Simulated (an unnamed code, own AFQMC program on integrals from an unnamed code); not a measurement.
**ZnCH4+ (doublet): AFQMC on the coupled-cluster ladder as a vertical ion, def2-TZVP**

How near does AFQMC come to the top of the ladder for ZnCH4+ (doublet)?

Computed with the unnamed code, Gaussian basis, and an in-house AFQMC program on its integrals; all values are calculated. Level: def2-TZVP, frozen cores.

The runs, in order: PBE (unrestricted); CCSD(T) on UHF; CCSD(T) on UHF; r2SCAN (unrestricted); PBE0 (unrestricted); B3LYP (unrestricted); CCSD(T) on UHF; wB97M-V (unrestricted); B2PLYP (unrestricted); Phaseless AFQMC, CISD trial on UHF.

### 1 The system

The geometry is that of the parent species, a PBE0/def2-SVP stationary point (not a proven minimum); the ion is not relaxed.

6 atoms, charge 1, spin multiplicity 2.

Atoms are counted from 1 here; the program's logs count them from 0.

Bond lengths: C1–Zn2 1.945 Å, C1–H3 1.103 Å, C1–H4 1.103 Å, C1–H5 1.103 Å, Zn2–H6 1.551 Å. Angles: Zn2–C1–H3 111.6°, Zn2–C1–H4 111.5°, Zn2–C1–H5 111.6°, H3–C1–H4 107.3°, H3–C1–H5 107.3°, H4–C1–H5 107.3°, C1–Zn2–H6 179.9°.

### 2 PBE (unrestricted)

in.yaml reads:

```yaml
crystal:
  periodic: [false, false, false]
  atoms:
    - {symbol: C, position_ang: [-0.162591, -0.411173, -0.561735]}
    - {symbol: Zn, position_ang: [0.306593, 0.695596, 0.967607]}
    - {symbol: H, position_ang: [0.633504, -1.137346, -0.796147]}
    - {symbol: H, position_ang: [-1.086185, -0.984803, -0.377678]}
    - {symbol: H, position_ang: [-0.328769, 0.196623, -1.466552]}
    - {symbol: H, position_ang: [0.679449, 1.577104, 2.188305]}
basis:
  gaussian: {orbitals: def2-TZVP}
total_charge: 1
magnetization: {spin_polarized: true, initial_magnetization: 1}
hamiltonian: {xc: {name: PBE}}
output: {orbitals: {seedname: orbitals}}
```

On the command line:

```bash
$ dft run in.yaml --threads 1 --pin off --events-out ev --progress --plain --max-ram 8192MiB --backend cpu
```

The program printed:

```text
Functional definition: PBE
  name "PBE"
  cite "Perdew, Burke & Ernzerhof, Phys. Rev. Lett. 77, 3865 (1996) doi:10.1103/PhysRevLett.77.3865"
  parent pbe
  parameter kappa = 0.804
  parameter beta = 0.06672455060314922
  exchange = pbe_x(kappa = kappa, mu = beta*pi^2/3)
  correlation = pbe_c(beta = beta)
816 factors; their error is unknown
mean field evaluation 1: about -49474.7504 eV, gradient 8.6e1 eV
mean field evaluation 2: about -49302.2470 eV, gradient 1.7e2 eV
mean field evaluation 4: about -49501.6807 eV, gradient 1.6e1 eV
mean field evaluation 8: about -49503.3276 eV, gradient 5.6e-1 eV
mean field evaluation 16: about -49503.3102 eV, gradient 2.2e-4 eV
mean field -49503.31016742 eV, -1819.2130941039 hartree, gradient 2.4e-5 eV, S^2 0.758931; 1 other end points of the search recorded, 0 dependent functions left out
reference -49503.31020887 eV, -1819.2130956271 hartree; 20, 19 occupied and 83, 84 virtual orbitals, 816 factors
Total energy: -49503.31020887 eV, -1819.2130956271 hartree
```

It took 2.5 s on 1 thread of AMD EPYC 7R13 (Zen 3), shared host; peak memory 1.9 GiB.

From the report: ⟨S²⟩ of the determinant 0.759 (pure doublet: 0.75).

### 3 CCSD(T) on UHF

in.yaml, as its differences from that of step 2:

```diff
@@ -13,3 +13,2 @@
 magnetization: {spin_polarized: true, initial_magnetization: 1}
-hamiltonian: {xc: {name: PBE}}
-output: {orbitals: {seedname: orbitals}}
+correlation: {method: ccsd_t, electrons: outside_noble_gas, hamiltonian_folder: ham}
```

On the command line:

```bash
$ dft run in.yaml --threads 1 --pin off --events-out ev --progress --plain --max-ram 24576MiB --backend cuda --devices 0, --max-vram 18GiB
```

The program printed, cut to the lines that bear on the results:

```text
Functional definition: HF
  name "HF"
  cite "Fock, Z. Phys. 61, 126 (1930) doi:10.1007/BF01340294"
  parent pbe
[...]
805 factors; integrals over basis functions are off by at most 9.7e-4 eV
[...]
mean field -49461.01036688 eV, -1817.6586051058 hartree, gradient 2.0e-6 eV, S^2 0.796319; 3 other end points of the search recorded, 0 dependent functions left out
10 core orbitals not correlated: weight in the atoms' cores, before any rotation towards them, 1.000 or more for the frozen orbitals, at most 0.000 for the correlated occupied ones
reference -49461.01036688 eV, -1817.6586051058 hartree; 10, 9 occupied and 83, 84 virtual orbitals, 805 factors
second order -15.37543085 eV of doubles, -0.00000000 eV of singles
cycle   1  -14.47281094 eV  change    9.0e-1 eV  update   1.2e-1
[...]
cycle  15  -15.17712043 eV  change    7.6e-6 eV  update   4.0e-6
perturbative correction -0.39881881 eV, -0.0146563209 hartree
Total energy: -49476.58630612 eV, -1818.2310103152 hartree
```

Wall time 3.3 s (1 × NVIDIA H100 80GB HBM3 with 1 thread of AMD EPYC 7R13 (Zen 3), shared host); peak host memory 1.9 GiB.

From the report: ⟨S²⟩ of the determinant 0.796 (pure doublet: 0.75); correlation -15.5759 eV; T1 0.032; largest double amplitude 0.07.

This run also writes the integrals to the folder ham.

### 4 CCSD(T) on UHF

in.yaml, as its differences from that of step 3:

```diff
@@ -10,5 +10,5 @@
 basis:
-  gaussian: {orbitals: def2-TZVP}
+  gaussian: {orbitals: def2-TZVPP}
 total_charge: 1
 magnetization: {spin_polarized: true, initial_magnetization: 1}
-correlation: {method: ccsd_t, electrons: outside_noble_gas, hamiltonian_folder: ham}
+correlation: {method: ccsd_t, electrons: outside_noble_gas}
```

Same command.

The program printed, cut to the lines that bear on the results:

```text
Functional definition: HF
  name "HF"
  cite "Fock, Z. Phys. 61, 126 (1930) doi:10.1007/BF01340294"
  parent pbe
[...]
938 factors; integrals over basis functions are off by at most 1.1e-3 eV
[...]
mean field -49461.06762814 eV, -1817.6607094184 hartree, gradient 1.2e-6 eV, S^2 0.793817; 3 other end points of the search recorded, 0 dependent functions left out
10 core orbitals not correlated: weight in the atoms' cores, before any rotation towards them, 1.000 or more for the frozen orbitals, at most 0.000 for the correlated occupied ones
reference -49461.06762814 eV, -1817.6607094184 hartree; 10, 9 occupied and 131, 132 virtual orbitals, 938 factors
second order -17.88692262 eV of doubles, -0.00000000 eV of singles
cycle   1  -16.67346511 eV  change     1.2e0 eV  update   1.2e-1
[...]
cycle  15  -17.40558359 eV  change    4.2e-6 eV  update   3.8e-6
perturbative correction -0.53642713 eV, -0.0197133336 hartree
Total energy: -49479.00963886 eV, -1818.3200661509 hartree
```

Run time: 4.7 s. Hardware: 1 × NVIDIA H100 80GB HBM3 with 1 thread of AMD EPYC 7R13 (Zen 3), shared host; peak host memory 1.9 GiB.

From the report: ⟨S²⟩ of the determinant 0.794 (pure doublet: 0.75); correlation -17.9420 eV; T1 0.032; largest double amplitude 0.07.

### 5 r2SCAN (unrestricted)

in.yaml, as its differences from that of step 4:

```diff
@@ -10,5 +10,5 @@
 basis:
-  gaussian: {orbitals: def2-TZVPP}
+  gaussian: {orbitals: def2-TZVP}
 total_charge: 1
 magnetization: {spin_polarized: true, initial_magnetization: 1}
-correlation: {method: ccsd_t, electrons: outside_noble_gas}
+hamiltonian: {xc: {name: r2SCAN}}
```

On the command line:

```bash
$ dft run in.yaml --threads 1 --pin off --events-out ev --progress --plain --max-ram 8192MiB --backend cpu
```

The program printed:

```text
Functional definition: r2SCAN
  name "r2SCAN"
  cite "Furness, Kaplan, Ning, Perdew & Sun, J. Phys. Chem. Lett. 11, 8208 (2020) doi:10.1021/acs.jpclett.0c02405"
  cite "Furness, Kaplan, Ning, Perdew & Sun, J. Phys. Chem. Lett. 11, 9248 (2020) doi:10.1021/acs.jpclett.0c03077"
  parent r2scan
  parameter k0 = 0.174
  parameter k1 = 0.065
  parameter a1 = 4.9479
  exchange = r2scan_x(k0 = k0, k1 = k1, a1 = a1)
  correlation = r2scan_c
816 factors; their error is unknown
mean field evaluation 1: about -49487.6863 eV, gradient 7.4e1 eV
mean field evaluation 2: about -49337.7365 eV, gradient 1.5e2 eV
mean field evaluation 4: about -49509.9616 eV, gradient 1.5e1 eV
mean field evaluation 8: about -49511.1340 eV, gradient 2.8e-1 eV
mean field evaluation 16: about -49511.1133 eV, gradient 1.8e-3 eV
mean field -49511.11334521 eV, -1819.4998555986 hartree, gradient 1.4e-5 eV, S^2 0.768856; 0 other end points of the search recorded, 0 dependent functions left out
reference -49511.11336118 eV, -1819.4998561855 hartree; 20, 19 occupied and 83, 84 virtual orbitals, 816 factors
Total energy: -49511.11336118 eV, -1819.4998561855 hartree
```

Run time: 6 s. Hardware: 1 thread of AMD EPYC 7R13 (Zen 3), shared host; peak memory 1.9 GiB.

From the report: ⟨S²⟩ of the determinant 0.769 (pure doublet: 0.75).

### 6 PBE0 (unrestricted)

in.yaml, as its differences from that of step 5:

```diff
@@ -13,2 +13,3 @@
 magnetization: {spin_polarized: true, initial_magnetization: 1}
-hamiltonian: {xc: {name: r2SCAN}}
+hamiltonian: {xc: {name: PBE0}}
+output: {orbitals: {seedname: orbitals}}
```

Same command.

The program printed:

```text
Functional definition: PBE0
  name "PBE0"
  cite "Adamo & Barone, J. Chem. Phys. 110, 6158 (1999) doi:10.1063/1.478522"
  cite "Perdew, Burke & Ernzerhof, Phys. Rev. Lett. 77, 3865 (1996) doi:10.1103/PhysRevLett.77.3865"
  parent pbe
  parameter a = 0.25
  parameter kappa = 0.804
  parameter beta = 0.06672455060314922
  exchange = (1 - a)*pbe_x(kappa = kappa, mu = beta*pi^2/3) + a*exact_x
  correlation = pbe_c(beta = beta)
897 factors; their error is unknown
mean field evaluation 1: about -49484.5415 eV, gradient 6.4e1 eV
mean field evaluation 2: about -49398.2196 eV, gradient 1.3e2 eV
mean field evaluation 4: about -49503.4798 eV, gradient 1.0e1 eV
mean field evaluation 8: about -49503.8789 eV, gradient 2.8e-1 eV
mean field evaluation 16: about -49503.9563 eV, gradient 1.4e-3 eV
mean field -49503.95630848 eV, -1819.2368393498 hartree, gradient 2.3e-5 eV, S^2 0.770092; 0 other end points of the search recorded, 0 dependent functions left out
reference -49503.95633963 eV, -1819.2368404947 hartree; 20, 19 occupied and 83, 84 virtual orbitals, 897 factors
Total energy: -49503.95633963 eV, -1819.2368404947 hartree
```

It took 2.7 s on 1 thread of AMD EPYC 7R13 (Zen 3), shared host; peak memory 1.9 GiB.

From the report: ⟨S²⟩ of the determinant 0.770 (pure doublet: 0.75).

### 7 B3LYP (unrestricted)

in.yaml, as its differences from that of step 6:

```diff
@@ -13,3 +13,2 @@
 magnetization: {spin_polarized: true, initial_magnetization: 1}
-hamiltonian: {xc: {name: PBE0}}
-output: {orbitals: {seedname: orbitals}}
+hamiltonian: {xc: {name: B3LYP}}
```

Launched as before.

The program printed, cut to the lines that bear on the results:

```text
Functional definition: B3LYP
  name "B3LYP"
  cite "Stephens, Devlin, Chabalowski & Frisch, J. Phys. Chem. 98, 11623 (1994) doi:10.1021/j100096a001"
  cite "Becke, Phys. Rev. A 38, 3098 (1988) doi:10.1103/PhysRevA.38.3098"
  cite "Lee, Yang & Parr, Phys. Rev. B 37, 785 (1988) doi:10.1103/PhysRevB.37.785"
  cite "Vosko, Wilk & Nusair, Can. J. Phys. 58, 1200 (1980) doi:10.1139/p80-159"
[...]
881 factors; their error is unknown
[...]
mean field -49513.77134792 eV, -1819.5975353966 hartree, gradient 2.0e-5 eV, S^2 0.767041; 0 other end points of the search recorded, 0 dependent functions left out
reference -49513.77157329 eV, -1819.5975436785 hartree; 20, 19 occupied and 83, 84 virtual orbitals, 881 factors
Total energy: -49513.77157329 eV, -1819.5975436785 hartree
```

It took 3.2 s on 1 thread of AMD EPYC 7R13 (Zen 3), shared host; peak memory 1.9 GiB.

From the report: ⟨S²⟩ of the determinant 0.767 (pure doublet: 0.75).

### 8 CCSD(T) on UHF

in.yaml, as its differences from that of step 7:

```diff
@@ -10,5 +10,5 @@
 basis:
-  gaussian: {orbitals: def2-TZVP}
+  gaussian: {orbitals: "def2-QZVPP.json"}
 total_charge: 1
 magnetization: {spin_polarized: true, initial_magnetization: 1}
-hamiltonian: {xc: {name: B3LYP}}
+correlation: {method: ccsd_t, electrons: outside_noble_gas}
```

On the command line:

```bash
$ dft run in.yaml --threads 1 --pin off --events-out ev --progress --plain --max-ram 24576MiB --backend cuda --devices 0, --max-vram 18GiB
```

The program printed, cut to the lines that bear on the results:

```text
Functional definition: HF
  name "HF"
  cite "Fock, Z. Phys. 61, 126 (1930) doi:10.1007/BF01340294"
  parent pbe
[...]
1737 factors; integrals over basis functions are off by at most 8.4e-4 eV
[...]
mean field -49462.26294913 eV, -1817.7046366547 hartree, gradient 3.8e-6 eV, S^2 0.790498; 3 other end points of the search recorded, 0 dependent functions left out
10 core orbitals not correlated: weight in the atoms' cores, before any rotation towards them, 1.000 or more for the frozen orbitals, at most 0.000 for the correlated occupied ones
reference -49462.26294913 eV, -1817.7046366547 hartree; 10, 9 occupied and 257, 258 virtual orbitals, 1737 factors
second order -19.08147740 eV of doubles, -0.00000000 eV of singles
cycle   1  -17.67137303 eV  change     1.4e0 eV  update   1.2e-1
[...]
cycle  15  -18.45439607 eV  change    3.0e-7 eV  update   4.1e-6
perturbative correction -0.64731970 eV, -0.0237885602 hartree
Total energy: -49481.36466490 eV, -1818.4066117616 hartree
```

It took 15 s on 1 × NVIDIA H100 80GB HBM3 with 1 thread of AMD EPYC 7R13 (Zen 3), shared host; peak host memory 1.9 GiB.

From the report: ⟨S²⟩ of the determinant 0.790 (pure doublet: 0.75); correlation -19.1017 eV; T1 0.035; largest double amplitude 0.06.

### 9 wB97M-V (unrestricted)

in.yaml, as its differences from that of step 8:

```diff
@@ -10,5 +10,6 @@
 basis:
-  gaussian: {orbitals: "def2-QZVPP.json"}
+  gaussian: {orbitals: def2-TZVP}
 total_charge: 1
 magnetization: {spin_polarized: true, initial_magnetization: 1}
-correlation: {method: ccsd_t, electrons: outside_noble_gas}
+hamiltonian: {xc: {name: wB97M-V}}
+output: {orbitals: {seedname: orbitals}}
```

On the command line:

```bash
$ dft run in.yaml --threads 1 --pin off --events-out ev --progress --plain --max-ram 8192MiB --backend cpu
```

The program printed, cut to the lines that bear on the results:

```text
Functional definition: wB97M-V
  name "wB97M-V"
  cite "Mardirossian & Head-Gordon, J. Chem. Phys. 144, 214110 (2016) doi:10.1063/1.4952647"
  cite "Becke, J. Chem. Phys. 107, 8554 (1997) doi:10.1063/1.475007"
  cite "Vydrov & Van Voorhis, J. Chem. Phys. 133, 244103 (2010) doi:10.1063/1.3521275"
  # Of w^i u^j: cxij and so on, Table III.
[...]
  gx(w, u) = 1 - cx + cx01*u + cx10*w
  gss(w, u) = css00 + css04*u^4 + css10*w + css20*w^2 + css43*w^4*u^3
  gos(w, u) = cos00 + cos10*w + (cos20 + cos21*u)*w^2 + (cos60 + cos61*u)*w^6
[...]
      + integral(e_c_pw_mod_opposite_spin*gos(b97_w_opposite, b97_u_opposite)) + vv10(b, c)
853 factors; their error is unknown
201 factors; integrals over basis functions are off by at most 1.7e-5 eV
[...]
mean field -49508.40821098 eV, -1819.4004437492 hartree, gradient 7.7e-5 eV, S^2 0.768245; 0 other end points of the search recorded, 0 dependent functions left out
reference -49508.40825869 eV, -1819.4004455023 hartree; 20, 19 occupied and 83, 84 virtual orbitals, 853 factors
Total energy: -49508.40825869 eV, -1819.4004455023 hartree
```

Wall time 9.5 s (1 thread of AMD EPYC 7R13 (Zen 3), shared host); peak memory 1.9 GiB.

From the report: ⟨S²⟩ of the determinant 0.768 (pure doublet: 0.75).

### 10 B2PLYP (unrestricted)

in.yaml, as its differences from that of step 9:

```diff
@@ -13,3 +13,3 @@
 magnetization: {spin_polarized: true, initial_magnetization: 1}
-hamiltonian: {xc: {name: wB97M-V}}
-output: {orbitals: {seedname: orbitals}}
+hamiltonian: {xc: {name: B2PLYP}}
+correlation: {electrons: outside_noble_gas}
```

Same command.

The program printed, cut to the lines that bear on the results:

```text
Functional definition: B2PLYP
  name "B2PLYP"
  cite "Grimme, J. Chem. Phys. 124, 034108 (2006) doi:10.1063/1.2148954"
  cite "Becke, Phys. Rev. A 38, 3098 (1988) doi:10.1103/PhysRevA.38.3098"
  cite "Lee, Yang & Parr, Phys. Rev. B 37, 785 (1988) doi:10.1103/PhysRevB.37.785"
[...]
805 factors; integrals over basis functions are off by at most 9.7e-4 eV
[...]
mean field -49497.57401733 eV, -1819.0022944761 hartree, gradient 9.6e-6 eV, S^2 0.787637; 2 other end points of the search recorded, 0 dependent functions left out
10 core orbitals not correlated: weight in the atoms' cores, before any rotation towards them, 1.000 or more for the frozen orbitals, at most 0.000 for the correlated occupied ones
reference -49497.57415969 eV, -1819.0022997079 hartree; 10, 9 occupied and 83, 84 virtual orbitals, 805 factors
second order -18.61096413 eV of doubles, -0.00000000 eV of singles
Total energy: -49502.59912001 eV, -1819.1869635934 hartree
```

Wall time 6 s (1 thread of AMD EPYC 7R13 (Zen 3), shared host); peak memory 2 GiB.

From the report: ⟨S²⟩ of the determinant 0.788 (pure doublet: 0.75).

### 11 Phaseless AFQMC, CISD trial on UHF

It reads the integrals that the CCSD(T) run on this determinant wrote.

On the command line:

```bash
$ afqmc ham --method phaseless --trial cisd --walkers 1800 --populations 20 --least-time 60 --time-step 0.005 --steps-per-block 50 --equilibration-blocks 40 --max-blocks 4000 --target-error 0.00026 --factor-cut 1e-05 --start spin_pure --seed 72 --release-times 0.24,0.51,0.99,1.5 --release-step 0.03 --release-every 4 --taylor-order 6
```

The program printed:

```text
orbitals 93  electrons 10 9  factors 749 of 805
reference energy -1817.65860511 Eh
CCSD correlation -0.55774901 Eh in 17 cycles, weight of the determinant in the CISD state 0.8423
energy of the start -1818.212819 Eh
 block  time / (1/Eh)  mean weight  energy / Eh
     1     0.250  1.0001  -1818.212269
     2     0.500  0.9997  -1818.220680
     3     0.750  0.9997  -1818.221996
     4     1.000  1.0000  -1818.224532
     5     1.250  1.0000  -1818.223643
     6     1.500  1.0006  -1818.229269
     7     1.750  0.9999  -1818.227483
     8     2.000  0.9996  -1818.227082
     9     2.250  1.0005  -1818.230878
    10     2.500  0.9997  -1818.231559
    13     3.250  1.0013  -1818.232398
    17     4.250  0.9999  -1818.233542
    21     5.250  0.9990  -1818.232486
    25     6.250  0.9994  -1818.229863
    29     7.250  0.9991  -1818.230210
    33     8.250  1.0001  -1818.231481
    37     9.250  1.0000  -1818.229743
    41    10.250  1.0001  -1818.229808
    45    11.250  1.0001  -1818.231025
    49    12.250  1.0001  -1818.234299
    53    13.250  1.0004  -1818.232379
    57    14.250  1.0001  -1818.226674
    61    15.250  0.9998  -1818.231367
    65    16.250  1.0005  -1818.227655
    69    17.250  0.9991  -1818.230813
    73    18.250  1.0001  -1818.230859
    77    19.250  0.9989  -1818.228742
    81    20.250  1.0005  -1818.231433
    85    21.250  1.0006  -1818.229060
    89    22.250  0.9978  -1818.234859
    93    23.250  1.0000  -1818.229252
    97    24.250  0.9988  -1818.233636
   101    25.250  1.0003  -1818.232885
   105    26.250  1.0002  -1818.231833
   109    27.250  1.0001  -1818.233657
   113    28.250  0.9997  -1818.228376
   117    29.250  0.9995  -1818.232280
   121    30.250  0.9993  -1818.228565
   125    31.250  1.0015  -1818.229738
   129    32.250  1.0004  -1818.227330
   133    33.250  1.0001  -1818.230734
   137    34.250  0.9995  -1818.228785
   141    35.250  1.0010  -1818.232292
   145    36.250  1.0004  -1818.233750
   149    37.250  0.9990  -1818.231503
   153    38.250  1.0004  -1818.230790
   157    39.250  1.0007  -1818.227210
   161    40.250  0.9991  -1818.231223
   165    41.250  1.0008  -1818.229528
   169    42.250  1.0001  -1818.232018
   173    43.250  0.9992  -1818.235848
   177    44.250  1.0011  -1818.231973
   181    45.250  1.0002  -1818.231200
   185    46.250  0.9996  -1818.233739
   189    47.250  1.0006  -1818.228591
   193    48.250  1.0003  -1818.227112
error from the spread of 20 populations
released: time / (1/Eh)  energy / Eh  error  mean overlap
  0.24  -1818.231422  0.000260  0.9947
  0.51  -1818.231954  0.000374  0.9887
  0.99  -1818.232113  0.000435  0.9803
  1.50  -1818.231666  0.000705  0.9707
energy -1818.230827 +/- 0.000193 Eh
```

Hardware: 1 × NVIDIA H100 80GB HBM3 with 2 threads of AMD EPYC 7R13 (Zen 3), shared host.

Energy -49476.5813 ± 0.0053 eV. Caveats: constraint bias not in the error.

### 12 All levels side by side

On the UHF determinant, counted from CCSD(T) (a yardstick, not exact):

```csv
level,energy (eV),from CCSD(T) (kJ/mol),statistical error (kJ/mol)
HF,-49461.0104,+1502.8,
MP2,-49476.3858,+19.3,
CCSD,-49476.1875,+38.5,
CCSD(T),-49476.5863,0.0,
"Phaseless AFQMC, CISD trial, step 0.005, 1800 walkers",-49476.5813,+0.5,0.5
```

The functionals' totals stand on their own zeros and serve differences with other points: PBE -49503.310 eV; r2SCAN -49511.113 eV; PBE0 -49503.956 eV; B3LYP -49513.772 eV; wB97M-V -49508.408 eV; B2PLYP -49502.599 eV.

### 13 Outcome

| quantity | value |
| --- | --- |
| Phaseless AFQMC, CISD trial on UHF from CCSD(T) | +0.5 ± 0.5 kJ/mol |

What this shows: On UHF the phaseless walk with the CISD trial lies +0.5 kJ/mol from CCSD(T), within three error bars. Error bars are statistical and leave out the constraint, the time step and what remains of the start.
